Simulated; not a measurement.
# Ta2GeN4: from a guess to a relaxed structure, part 3 of 4

Where does this trial cell of Ta2GeN4 go when cell and atoms are let free?

DFT PBE, scalar-relativistic, plane waves, PAW. The steps go on from the part before.

**6. Final relaxation**

The end of the coarse run is made exact in the group found at a tolerance of 0.06 Å and reduced to its primitive cell.

input.yaml

```yaml
crystal:
  lattice:
    - [5.1487854826, 0.0, 0.0]
    - [0.0, 3.0084662751, 0.0]
    - [-0.2953521769, 0.0, 5.3433069002]
  atoms:
    - { symbol: Ta, position: [0.5, 0.5, 0.5] }
    - { symbol: Ta, position: [0.0, 0.0, 0.0] }
    - { symbol: Ge, position: [0.5, 0.0, 0.0] }
    - { symbol: "N", position: [0.737838481, 0.5, 0.1749539736] }
    - { symbol: "N", position: [0.262161519, 0.5, 0.8250460264] }
    - { symbol: "N", position: [0.2837760881, 0.0, 0.3028848117] }
    - { symbol: "N", position: [0.7162239119, 0.0, 0.6971151883] }
basis:
  ecutwfc: 420
kpoints:
  mp_grid: { grid: [8, 12, 8] }
hamiltonian:
  xc: pbe
scf:
  occupations: { method: gaussian, width: 0.1 }
output:
  forces: true
  stress: true
  eigenvalues: true
relax:
  adjacent_minimum: "off"
  f_tol: 0.01
  max_steps: 80
  cell: { stress_tol: 0.05 }
```

On the command line:

```console
$ dft run input.yaml --threads 1 --pin off --max-ram 2560MiB --backend cpu --events-out ev --progress --plain --runs-dir out
```

The log of the run:

```text
Warning: RAYON_NUM_THREADS=1 ignored (pool sized by the plan → 1); use --threads N
Engine: dft, x86_64-unknown-linux-gnu
Pseudopotentials: kind: paw
Pseudopotential: Ta, paw, valence charge 13, recommended cutoff 420 eV (normal), Ta.paw
Pseudopotential: Ge, paw, valence charge 14, recommended cutoff 420 eV (normal), Ge.paw
Pseudopotential: N, paw, valence charge 5, recommended cutoff 420 eV (normal), N.paw
Functional definition: PBE
  parameter kappa = 0.804
  parameter beta = 0.06672455060314922
  exchange = pbe_x(kappa = kappa, mu = beta*pi^2/3)
  correlation = pbe_c(beta = beta)
Crystal: 7 atoms, lattice volume = 82.768 Å³
Basis set: ecut = 420 eV, 1603 PW (Γ), exchange–correlation on 72×48×72 points (8 copies of the dense FFT grid, shifted against one another)
Bands: 37, of which v1, the nominal top of the filled ones, is band 30 counted from 1 (29 counted from 0)
Symmetry: 4 space group operations
Space group: P2/m (ITA 10), of the structure as read, at distance tolerance 4.4e-5 Å
k-points: 238 of 768
Non-local potential: Ta, projectors of the file, l = 0: 3, l = 1: 2, l = 2: 2, l = 3: 1
Non-local potential: Ge, projectors of the file, l = 0: 2, l = 1: 2, l = 2: 3, l = 3: 1
Non-local potential: N, projectors of the file, l = 0: 2, l = 1: 2, l = 2: 1
PAW form: soft (Blöchl's): semilocal exchange-correlation on the pseudo side does not see the compensation charge
PAW one-centre angular grid: Ta, 590 points (default); XC on 64 Gauss nodes
PAW one-centre angular grid: Ge, 590 points (default); XC on 64 Gauss nodes
PAW one-centre angular grid: N, 110 points (default); XC on 64 Gauss nodes
Initial density: superposition of atomic densities (neutral atoms: chi_scale 0, normalization atom), corrected by the library's trained network
Initial wavefunctions: pseudopotential atomic-orbital guess
Functional: x = pbe(κ = 0.804, μ = 0.2195149727645171), c = pbe(β = 0.06672455060314922)
SCF iter   1: F=—  HF=-25697.338517 eV  |F-HF|=—  |Δ(HF+E_count)|=         —  Δρ=8.23e-3  dr2=7.79e-2  ethr=1.77e-3  ⟨swp⟩=6.6  Hψ=37353  notcnv=0
preconditioner: auto → LDOS  [metal: Δε(μ)=0.003 eV  Ē_g=13.827 eV  σ=0.100 eV  W_gap=0.02  n_scr=22 (ndim 8)  ℏωp=27.1 eV  f_vac=0.046  D(μ)=2.14/eV (n_scr^D=10)  β→1.0]
SCF iter   2: F=—  HF=-25697.331510 eV  |F-HF|=—  |Δ(HF+E_count)|=   7.01e-3  Δρ=3.45e-3  dr2=1.08e-2  ethr=1.30e-4  ⟨swp⟩=2.1  Hψ=14246  notcnv=0  defer=134
SCF iter   3: F=—  HF=-25697.329688 eV  |F-HF|=—  |Δ(HF+E_count)|=   1.82e-3  Δρ=1.29e-3  dr2=1.81e-3  ethr=1.80e-5  ⟨swp⟩=2.0  Hψ=12411  notcnv=0  defer=134
SCF iter   4: F=—  HF=-25697.329462 eV  |F-HF|=—  |Δ(HF+E_count)|=   2.26e-4  Δρ=3.01e-4  dr2=1.68e-4  ethr=3.02e-6  ⟨swp⟩=2.0  Hψ=11782  notcnv=0  defer=134
SCF iter   5: F=—  HF=-25697.329447 eV  |F-HF|=—  |Δ(HF+E_count)|=   1.53e-5  Δρ=8.15e-5  dr2=7.00e-6  ethr=2.80e-7  ⟨swp⟩=2.0  Hψ=10921  notcnv=0  defer=134
SCF iter   6: F=—  HF=-25697.329444 eV  |F-HF|=—  |Δ(HF+E_count)|=   3.05e-6  Δρ=2.52e-5  dr2=4.29e-7  ethr=1.17e-8  ⟨swp⟩=2.0  Hψ=12477  notcnv=0  defer=132
SCF iter   7: F=-25697.329444 eV  HF=-25697.329444 eV  |F-HF|=2.26e-9  |Δ(HF+E_count)|=   7.49e-8  Δρ=4.66e-6  dr2=1.57e-8  ethr=1.67e-10  ⟨swp⟩=10.9  Hψ=39178  notcnv=0
SCF 1 converged in 7 iterations: F = -25697.329444 eV  dr2 = 1.57e-8
relax step   1: F+E_penalty+E_count = -25697.32944367 eV  Δ(F+E_penalty+E_count) = +0.000e0 eV  max|allowed force component| = 1.428e-1 eV/Å  Δτ_max = 0.0000 Å  P = -0.272 GPa  Ω = 82.768 Å³  (7 SCF iters, dr2 threshold 1.00e-7 eV, accepted)
Crystal: 7 atoms, lattice volume = 82.576 Å³
Initial density: handed on by an earlier stage of this run
Initial wavefunctions: those handed on with the density
iter 1 solved again at ethr=1.00e-6 eV; its pass at ethr=3.10e-3 eV (dr2=6.01e-4 eV) is discarded
SCF iter   1: F=—  HF=-25697.332429 eV  |F-HF|=—  |Δ(HF+E_count)|=         —  Δρ=9.63e-4  dr2=6.14e-4  ethr=1.00e-6  ⟨swp⟩=2.8  Hψ=46184  notcnv=0
preconditioner: auto → LDOS  [metal: Δε(μ)=0.001 eV  Ē_g=13.824 eV  σ=0.100 eV  W_gap=0.01  n_scr=22 (ndim 8)  ℏωp=27.1 eV  f_vac=0.045  D(μ)=2.32/eV (n_scr^D=10)  β→1.0]
SCF iter   2: F=—  HF=-25697.332361 eV  |F-HF|=—  |Δ(HF+E_count)|=   6.83e-5  Δρ=5.76e-4  dr2=3.10e-4  ethr=1.00e-6  ⟨swp⟩=2.0  Hψ=12866  notcnv=0
SCF iter   3: F=—  HF=-25697.332286 eV  |F-HF|=—  |Δ(HF+E_count)|=   7.47e-5  Δρ=1.26e-4  dr2=1.24e-5  ethr=5.16e-7  ⟨swp⟩=2.0  Hψ=12414  notcnv=0
SCF iter   4: F=-25697.332284 eV  HF=-25697.332284 eV  |F-HF|=2.34e-7  |Δ(HF+E_count)|=   1.66e-6  Δρ=2.66e-5  dr2=5.44e-7  ethr=1.17e-9  ⟨swp⟩=5.7  Hψ=44578  notcnv=0
SCF 2 converged in 4 iterations: F = -25697.332284 eV  dr2 = 5.44e-7
relax step   2: F+E_penalty+E_count = -25697.33228402 eV  Δ(F+E_penalty+E_count) = -2.840e-3 eV  max|allowed force component| = 5.552e-2 eV/Å  Δτ_max = 0.0081 Å  P = +0.242 GPa  Ω = 82.576 Å³  energy of the carried Pulay correction = +5.835e-4 eV  (4 SCF iters, dr2 threshold 7.00e-7 eV, accepted)
Crystal: 7 atoms, lattice volume = 82.694 Å³
Basis set: ecut = 420 eV, 1611 PW (Γ), exchange–correlation on 72×48×72 points (8 copies of the dense FFT grid, shifted against one another)
iter 1 solved again at ethr=1.10e-6 eV; its pass at ethr=3.10e-3 eV (dr2=6.61e-4 eV) is discarded
SCF iter   1: F=—  HF=-25697.333314 eV  |F-HF|=—  |Δ(HF+E_count)|=         —  Δρ=1.05e-3  dr2=7.19e-4  ethr=1.10e-6  ⟨swp⟩=2.9  Hψ=46233  notcnv=0
preconditioner: auto → LDOS  [metal: Δε(μ)=0.003 eV  Ē_g=13.818 eV  σ=0.100 eV  W_gap=0.02  n_scr=22 (ndim 8)  ℏωp=27.1 eV  f_vac=0.045  D(μ)=2.36/eV (n_scr^D=10)  β→1.0]
SCF iter   2: F=—  HF=-25697.333174 eV  |F-HF|=—  |Δ(HF+E_count)|=   1.40e-4  Δρ=3.82e-4  dr2=1.15e-4  ethr=1.10e-6  ⟨swp⟩=2.0  Hψ=15300  notcnv=0
SCF iter   3: F=—  HF=-25697.333137 eV  |F-HF|=—  |Δ(HF+E_count)|=   3.73e-5  Δρ=1.01e-4  dr2=8.44e-6  ethr=1.92e-7  ⟨swp⟩=2.0  Hψ=12828  notcnv=0
SCF iter   4: F=-25697.333135 eV  HF=-25697.333135 eV  |F-HF|=1.42e-7  |Δ(HF+E_count)|=   1.33e-6  Δρ=2.06e-5  dr2=2.95e-7  ethr=1.17e-9  ⟨swp⟩=5.6  Hψ=41710  notcnv=0
SCF 3 converged in 4 iterations: F = -25697.333135 eV  dr2 = 2.95e-7
relax step   3: F+E_penalty+E_count = -25697.33313515 eV  Δ(F+E_penalty+E_count) = -8.511e-4 eV  max|allowed force component| = 3.354e-2 eV/Å  Δτ_max = 0.0076 Å  P = +0.003 GPa  Ω = 82.694 Å³  energy of the carried Pulay correction = +2.219e-4 eV  (4 SCF iters, dr2 threshold 7.00e-7 eV, accepted)
Crystal: 7 atoms, lattice volume = 82.677 Å³
iter 1 solved again at ethr=4.09e-7 eV; its pass at ethr=3.10e-3 eV (dr2=2.45e-4 eV) is discarded
SCF iter   1: F=—  HF=-25697.333498 eV  |F-HF|=—  |Δ(HF+E_count)|=         —  Δρ=6.30e-4  dr2=2.63e-4  ethr=4.09e-7  ⟨swp⟩=2.7  Hψ=45443  notcnv=0
preconditioner: auto → LDOS  [metal: Δε(μ)=0.000 eV  Ē_g=13.815 eV  σ=0.100 eV  W_gap=0.00  n_scr=22 (ndim 8)  ℏωp=27.1 eV  f_vac=0.044  D(μ)=2.40/eV (n_scr^D=10)  β→1.0]
SCF iter   2: F=—  HF=-25697.333448 eV  |F-HF|=—  |Δ(HF+E_count)|=   5.02e-5  Δρ=2.27e-4  dr2=4.14e-5  ethr=4.09e-7  ⟨swp⟩=2.0  Hψ=14658  notcnv=0
SCF iter   3: F=—  HF=-25697.333431 eV  |F-HF|=—  |Δ(HF+E_count)|=   1.68e-5  Δρ=4.63e-5  dr2=1.55e-6  ethr=6.91e-8  ⟨swp⟩=2.0  Hψ=12879  notcnv=0
SCF iter   4: F=—  HF=-25697.333431 eV  |F-HF|=—  |Δ(HF+E_count)|=   2.73e-7  Δρ=1.34e-5  dr2=1.33e-7  ethr=2.58e-9  ⟨swp⟩=2.0  Hψ=14090  notcnv=0
SCF iter   5: F=-25697.333431 eV  HF=-25697.333431 eV  |F-HF|=1.88e-9  |Δ(HF+E_count)|=   5.49e-9  Δρ=3.83e-6  dr2=9.62e-9  ethr=1.70e-10  ⟨swp⟩=6.4  Hψ=34713  notcnv=0
SCF 4 converged in 5 iterations: F = -25697.333431 eV  dr2 = 9.62e-9
relax step   4: F+E_penalty+E_count = -25697.33343064 eV  Δ(F+E_penalty+E_count) = -2.955e-4 eV  max|allowed force component| = 7.947e-3 eV/Å  Δτ_max = 0.0052 Å  P = +0.130 GPa  Ω = 82.677 Å³  energy of the carried Pulay correction = +2.738e-4 eV  (5 SCF iters, dr2 threshold 1.02e-7 eV, accepted)
Crystal: 7 atoms, lattice volume = 82.729 Å³
iter 1 solved again at ethr=2.86e-8 eV; its pass at ethr=3.10e-3 eV (dr2=1.72e-5 eV) is discarded
SCF iter   1: F=—  HF=-25697.333318 eV  |F-HF|=—  |Δ(HF+E_count)|=         —  Δρ=1.35e-4  dr2=1.78e-5  ethr=2.86e-8  ⟨swp⟩=2.9  Hψ=45709  notcnv=0
preconditioner: auto → LDOS  [metal: Δε(μ)=0.003 eV  Ē_g=13.808 eV  σ=0.100 eV  W_gap=0.02  n_scr=22 (ndim 8)  ℏωp=27.1 eV  f_vac=0.045  D(μ)=2.40/eV (n_scr^D=10)  β→1.0]
SCF iter   2: F=—  HF=-25697.333312 eV  |F-HF|=—  |Δ(HF+E_count)|=   6.50e-6  Δρ=7.68e-5  dr2=5.01e-6  ethr=2.86e-8  ⟨swp⟩=2.0  Hψ=12880  notcnv=0
SCF iter   3: F=—  HF=-25697.333311 eV  |F-HF|=—  |Δ(HF+E_count)|=   1.37e-6  Δρ=1.36e-5  dr2=1.48e-7  ethr=8.36e-9  ⟨swp⟩=2.0  Hψ=12678  notcnv=0
SCF iter   4: F=-25697.333311 eV  HF=-25697.333311 eV  |F-HF|=4.71e-9  |Δ(HF+E_count)|=   8.24e-9  Δρ=3.41e-6  dr2=9.96e-9  ethr=1.60e-10  ⟨swp⟩=5.6  Hψ=31298  notcnv=0
SCF 5 converged in 4 iterations: F = -25697.333311 eV  dr2 = 9.96e-9
relax step   5: F+E_penalty+E_count = -25697.33331051 eV  Δ(F+E_penalty+E_count) = +1.201e-4 eV  max|allowed force component| = 1.559e-3 eV/Å  Δτ_max = 0.0012 Å  P = -0.021 GPa  Ω = 82.729 Å³  energy of the carried Pulay correction = +1.176e-4 eV  (4 SCF iters, dr2 threshold 9.61e-8 eV, accepted)
Initial wavefunctions: pseudopotential atomic-orbital guess (no wavefunctions were taken with the density)
iter 1 solved again at ethr=4.39e-8 eV; its pass at ethr=3.10e-3 eV (dr2=2.63e-5 eV) is discarded
SCF iter   1: F=—  HF=-25697.332872 eV  |F-HF|=—  |Δ(HF+E_count)|=         —  Δρ=2.02e-4  dr2=7.67e-7  ethr=4.39e-8  ⟨swp⟩=4.1  Hψ=64010  notcnv=0
preconditioner: auto → LDOS  [metal: Δε(μ)=0.003 eV  Ē_g=13.807 eV  σ=0.100 eV  W_gap=0.02  n_scr=22 (ndim 8)  ℏωp=27.1 eV  f_vac=0.045  D(μ)=2.40/eV (n_scr^D=10)  β→1.0]
SCF iter   2: F=—  HF=-25697.333225 eV  |F-HF|=—  |Δ(HF+E_count)|=   3.53e-4  Δρ=4.29e-6  dr2=1.69e-8  ethr=1.28e-9  ⟨swp⟩=2.8  Hψ=13531  notcnv=0
SCF iter   3: F=—  HF=-25697.333225 eV  |F-HF|=—  |Δ(HF+E_count)|=   1.38e-8  Δρ=2.55e-6  dr2=5.52e-9  ethr=2.82e-11  ⟨swp⟩=2.0  Hψ=15575  notcnv=0
SCF iter   4: F=—  HF=-25697.333225 eV  |F-HF|=—  |Δ(HF+E_count)|=  6.73e-10  Δρ=4.06e-7  dr2=1.20e-10  ethr=9.21e-12  ⟨swp⟩=2.0  Hψ=12517  notcnv=0
SCF iter   5: F=-25697.333225 eV  HF=-25697.333225 eV  |F-HF|=2.18e-11  |Δ(HF+E_count)|=  5.82e-11  Δρ=1.87e-7  dr2=3.07e-11  ethr=1.00e-12  ⟨swp⟩=7.0  Hψ=35164  notcnv=0
SCF 6 converged in 5 iterations: F = -25697.333225 eV  dr2 = 3.07e-11
relax step   6: F+E_penalty+E_count = -25697.33322478 eV  Δ(F+E_penalty+E_count) = +8.573e-5 eV  max|allowed force component| = 1.457e-3 eV/Å  Δτ_max = 0.0000 Å  P = -0.021 GPa  Ω = 82.729 Å³  stress off target by 5.77e-2 GPa  SCF on the basis re-selected at this cell (its energy is not comparable with the rows above)  (5 SCF iters)
basis re-selected at this cell: Δ(F+E_penalty+E_count) = +8.573e-5 eV, ΔP = -0.000 GPa vs the last step (what re-selecting the basis moved, of the pressure what is left beyond the Pulay correction that the steps carried, after the strain that the cell walked since its last selection, with what the two solves' SCF thresholds leave and, on support functions, any second-order correction that the steps lacked; it is no measure of the basis error at this ecutwfc). This SCF's stress stands 5.77e-2 GPa from its target on what of the cell is left free (relax.cell.stress_tol is 5.00e-2 GPa) and its largest allowed force component is 1.46e-3 eV/Å (relax.f_tol is 1.00e-2 eV/Å): not within both, so this SCF does not close the relaxation
Crystal: 7 atoms, lattice volume = 82.721 Å³
iter 1 solved again at ethr=3.14e-9 eV; its pass at ethr=3.10e-3 eV (dr2=1.88e-6 eV) is discarded
SCF iter   1: F=—  HF=-25697.333252 eV  |F-HF|=—  |Δ(HF+E_count)|=         —  Δρ=5.31e-5  dr2=2.03e-6  ethr=3.14e-9  ⟨swp⟩=3.0  Hψ=47188  notcnv=0
SCF iter   2: F=—  HF=-25697.333249 eV  |F-HF|=—  |Δ(HF+E_count)|=   3.05e-6  Δρ=3.23e-5  dr2=8.91e-7  ethr=3.14e-9  ⟨swp⟩=2.0  Hψ=12876  notcnv=0
SCF iter   3: F=—  HF=-25697.333249 eV  |F-HF|=—  |Δ(HF+E_count)|=   1.85e-7  Δρ=7.80e-6  dr2=5.06e-8  ethr=1.49e-9  ⟨swp⟩=2.0  Hψ=12383  notcnv=0
SCF iter   4: F=-25697.333249 eV  HF=-25697.333249 eV  |F-HF|=1.13e-10  |Δ(HF+E_count)|=   7.95e-9  Δρ=1.15e-6  dr2=9.67e-10  ethr=1.39e-11  ⟨swp⟩=5.0  Hψ=31354  notcnv=0
SCF 7 converged in 4 iterations: F = -25697.333249 eV  dr2 = 9.67e-10
relax step   7: F+E_penalty+E_count = -25697.33324880 eV  Δ(F+E_penalty+E_count) = -2.403e-5 eV  max|allowed force component| = 1.234e-3 eV/Å  Δτ_max = 0.0002 Å  P = +0.002 GPa  Ω = 82.721 Å³  energy of the carried Pulay correction = +2.143e-5 eV  (4 SCF iters, dr2 threshold 8.32e-9 eV, accepted)
iter 1 solved again at ethr=4.32e-8 eV; its pass at ethr=3.10e-3 eV (dr2=2.59e-5 eV) is discarded
SCF iter   1: F=—  HF=-25697.333232 eV  |F-HF|=—  |Δ(HF+E_count)|=         —  Δρ=2.26e-6  dr2=1.72e-9  ethr=4.32e-8  ⟨swp⟩=4.1  Hψ=64129  notcnv=0
eigensolver tolerance schedule: the retry pair's looser diagonalisation over-reported the residual by 15088.68 of it (diagonalisation noise at 0.27 of the residual, at the tolerance the schedule requests for it); recorded, not acted on — ethr = c·dr2/N_el stays at c = 1.0e-1
SCF iter   2: F=—  HF=-25697.333229 eV  |F-HF|=—  |Δ(HF+E_count)|=   2.66e-6  Δρ=1.72e-6  dr2=1.41e-9  ethr=2.86e-12  ⟨swp⟩=4.0  Hψ=25350  notcnv=0
SCF iter   3: F=—  HF=-25697.333229 eV  |F-HF|=—  |Δ(HF+E_count)|=  2.55e-11  Δρ=6.74e-7  dr2=1.52e-10  ethr=2.36e-12  ⟨swp⟩=2.5  Hψ=13890  notcnv=0
SCF iter   4: F=-25697.333229 eV  HF=-25697.333229 eV  |F-HF|=1.82e-11  |Δ(HF+E_count)|=  1.02e-10  Δρ=1.99e-7  dr2=3.25e-11  ethr=1.00e-12  ⟨swp⟩=7.4  Hψ=35570  notcnv=0
SCF 8 converged in 4 iterations: F = -25697.333229 eV  dr2 = 3.25e-11
relax step   8: F+E_penalty+E_count = -25697.33322889 eV  Δ(F+E_penalty+E_count) = +1.992e-5 eV  max|allowed force component| = 1.239e-3 eV/Å  Δτ_max = 0.0000 Å  P = +0.001 GPa  Ω = 82.721 Å³  stress off target by 1.71e-2 GPa  SCF on the basis re-selected at this cell (its energy is not comparable with the rows above)  (4 SCF iters)
basis re-selected at this cell: Δ(F+E_penalty+E_count) = +1.992e-5 eV, ΔP = -0.000 GPa vs the last step (what re-selecting the basis moved, of the pressure what is left beyond the Pulay correction that the steps carried, after the strain that the cell walked since its last selection, with what the two solves' SCF thresholds leave and, on support functions, any second-order correction that the steps lacked; it is no measure of the basis error at this ecutwfc). This SCF's stress stands 1.71e-2 GPa from its target on what of the cell is left free (relax.cell.stress_tol is 5.00e-2 GPa) and its largest allowed force component is 1.24e-3 eV/Å (relax.f_tol is 1.00e-2 eV/Å): within both
SCF converged after 4 iterations
Free energy (F): -25697.333229 eV
Harris-Foulkes:  -25697.333229 eV  (|F-HF|=1.82e-11)
Internal energy: -25697.321234 eV  (E = F + TS)
E sigma→0 (E₀):  -25697.327231 eV
Entropy (-TS):   -0.011995 eV (-1.714 meV/atom)
Fermi energy:    14.582225 eV
--- Per-component energies (eV) ---
  E_band       = -345.400727
  E_kinetic    = 1362.588978
  E_local      = -4781.408121  (includes V_loc(G=0)·N_el)
  E_nonlocal   = 632.231480
  E_hartree    = 1918.869609
  E_xc         = -752.539163
  E_vxc        = -778.066456  (∫ρ·V_xc dr)
  E_paw        = -19323.886525  (= ΣΔE_a)
  E_vpaw       = -618.486674  (= ΣTr[D̂ρ^β])
  E_aug_tail   = 0.000949  (compensation charges beyond the density's cutoff)
  E_ewald      = -4753.178442
  E_smearing   = -0.011995  (= −TS)
  E_closure    = -0.000000  (closes the sum)
  Σ components = -25697.333229   (vs F -25697.333229, Δ=0.00e0)
--- Forces (eV/Å), atoms counted from 1 ---
  atom   1  Ta    -0.00000000     0.00000000     0.00000000
  atom   2  Ta     0.00000000     0.00000000     0.00000000
  atom   3  Ge     0.00000000     0.00000000     0.00000000
  atom   4  N      0.00078512     0.00000000     0.00003403
  atom   5  N     -0.00078512     0.00000000    -0.00003403
  atom   6  N     -0.00123877     0.00000000    -0.00000198
  atom   7  N      0.00123877     0.00000000     0.00000198
  max |Σ_I F_I| component: 4.24e-22 eV/Å
--- Stress (GPa, compression-positive) ---
        0.012329       0.000000      -0.003554
        0.000000       0.008009       0.000000
       -0.003554       0.000000      -0.016667
  P = ⅓ Tr σ = 0.0012 GPa (0.012 kbar)
--- Band table (eV; the first three rows and the last of 238) ---
  k-point 0: bands = ["-54.7620", "-54.6288", "-21.4818", "-21.2644", "-21.1978", "-21.1617", "-21.0131", "-20.9081", "-11.6015", "-11.5530", "-11.5299", "-11.5159", "-11.4685", "-3.7847", "-0.6589", "-0.5431", "-0.2609", "4.7713", "6.5673", "8.0917", "8.6224", "9.7948", "10.0963", "10.1861", "10.6203", "11.8241", "12.3160", "12.5201", "12.5368", "12.9643", "14.0636", "14.8607", "15.2146", "15.9309", "16.1628", "18.1380", "18.1548"]
  k-point 1: bands = ["-54.7620", "-54.6288", "-21.4809", "-21.2624", "-21.2007", "-21.1624", "-21.0131", "-20.9082", "-11.6013", "-11.5527", "-11.5298", "-11.5157", "-11.4685", "-3.7235", "-0.8247", "-0.5745", "-0.1917", "4.8756", "6.7040", "8.0926", "8.5596", "9.7396", "10.0174", "10.2008", "10.6969", "11.7726", "11.9982", "12.2725", "12.6714", "12.8281", "14.2726", "15.1723", "15.2493", "16.0769", "16.2564", "18.0836", "18.3027"]
  k-point 2: bands = ["-54.7620", "-54.6288", "-21.4785", "-21.2566", "-21.2087", "-21.1640", "-21.0129", "-20.9084", "-11.6006", "-11.5520", "-11.5296", "-11.5152", "-11.4683", "-3.5551", "-1.1761", "-0.6493", "-0.0843", "5.1262", "7.0790", "8.0477", "8.4382", "9.6259", "9.9150", "10.2492", "10.8650", "11.0765", "11.7039", "12.0303", "12.5155", "12.9130", "14.6171", "15.3094", "15.8543", "16.3676", "16.5458", "18.0016", "18.5031"]
  k-point 237: bands = ["-54.7362", "-54.6014", "-21.5272", "-21.4870", "-21.4254", "-21.1694", "-21.1468", "-21.0856", "-11.6055", "-11.5478", "-11.5015", "-11.4946", "-11.4796", "-1.1419", "-1.1267", "-0.5157", "-0.0383", "4.5397", "6.1619", "7.2951", "7.7473", "9.4487", "9.6104", "9.8367", "9.8771", "9.9536", "11.5431", "11.7106", "11.8530", "13.5899", "14.8264", "15.0047", "15.4186", "17.4019", "17.9656", "18.4360", "19.1365"]
--- Relaxed structure (6 steps of the walk, 6 accepted, 2 SCFs on fresh bases) ---
  F+E_penalty+E_count = -25697.33322889 eV   max|allowed force component| = 1.239e-3 eV/Å   (the final SCF, on the basis selected at the relaxed cell)
  cell:  # Å, volume = 82.7214 Å³
    - [5.131432504765668, -2.016204910171114e-18, 0.01533006090696468]
    - [-1.1780806359945321e-18, 3.0190774821265545, -2.356161271989051e-18]
    - [-0.27844751845231763, -4.069097999707997e-18, 5.338720368911128]
  atoms:
    - { symbol: Ta, position: [0.5, 0.5, 0.5000000000000001] }
    - { symbol: Ta, position: [-1.6371257494991848e-20, 0.0, -2.318953824418941e-20] }
    - { symbol: Ge, position: [0.5, 7.297468929904761e-35, -2.168404344971009e-19] }
    - { symbol: N, position: [0.7413866531419027, 0.5, 0.17434968541936033] }
    - { symbol: N, position: [0.2586133468580975, 0.5, 0.8256503145806396] }
    - { symbol: N, position: [0.2847643958899395, -3.659266894335748e-33, 0.30433517980553715] }
    - { symbol: N, position: [0.7152356041100604, 3.4666738998970245e-33, 0.6956648201944629] }
```

Run time: 3.4 min. Hardware: 1 thread of Intel Xeon Platinum 8488C (Sapphire Rapids), shared host; peak memory 0.82 GiB.

Relaxation path:

| step | energy from step 1 (eV/cell) | largest force component (eV/Å) | pressure (GPa) | volume (Å³) |
| --- | --- | --- | --- | --- |
| 1 | 0.0000 | 0.1428 | -0.27 | 82.77 |
| 2 | -0.0028 | 0.0555 | 0.24 | 82.58 |
| 3 | -0.0037 | 0.0335 | 0.00 | 82.69 |
| 4 | -0.0040 | 0.0079 | 0.13 | 82.68 |
| 5 | -0.0039 | 0.0016 | -0.02 | 82.73 |
| 6 | -0.0038 | 0.0015 | -0.02 | 82.73 |
| 7 | -0.0038 | 0.0012 | 0.00 | 82.72 |
| 8 | -0.0038 | 0.0012 | 0.00 | 82.72 |

Step 1 is the start. Steps 6, 8 each repeat the geometry before them on a plane-wave basis chosen anew, so the energy can jump there without any move.

|  | before | after | change |
| --- | --- | --- | --- |
| a (Å) | 5.149 | 5.131 | -0.3 % |
| b (Å) | 3.008 | 3.019 | +0.4 % |
| c (Å) | 5.351 | 5.346 | -0.1 % |
| β (°) | 93.16 | 92.81 | -0.4 % |
| volume (Å³/atom) | 11.82 | 11.82 | -0.1 % |
| shortest distance (Å) | 2.016 | 2.011 | -0.3 % |
| space group (0.01 Å) | P2/m | P2/m | same |

Forces and stress were held to the start's 4 operations: a distortion of lower symmetry was not tested.

[end of part 3 of 4]
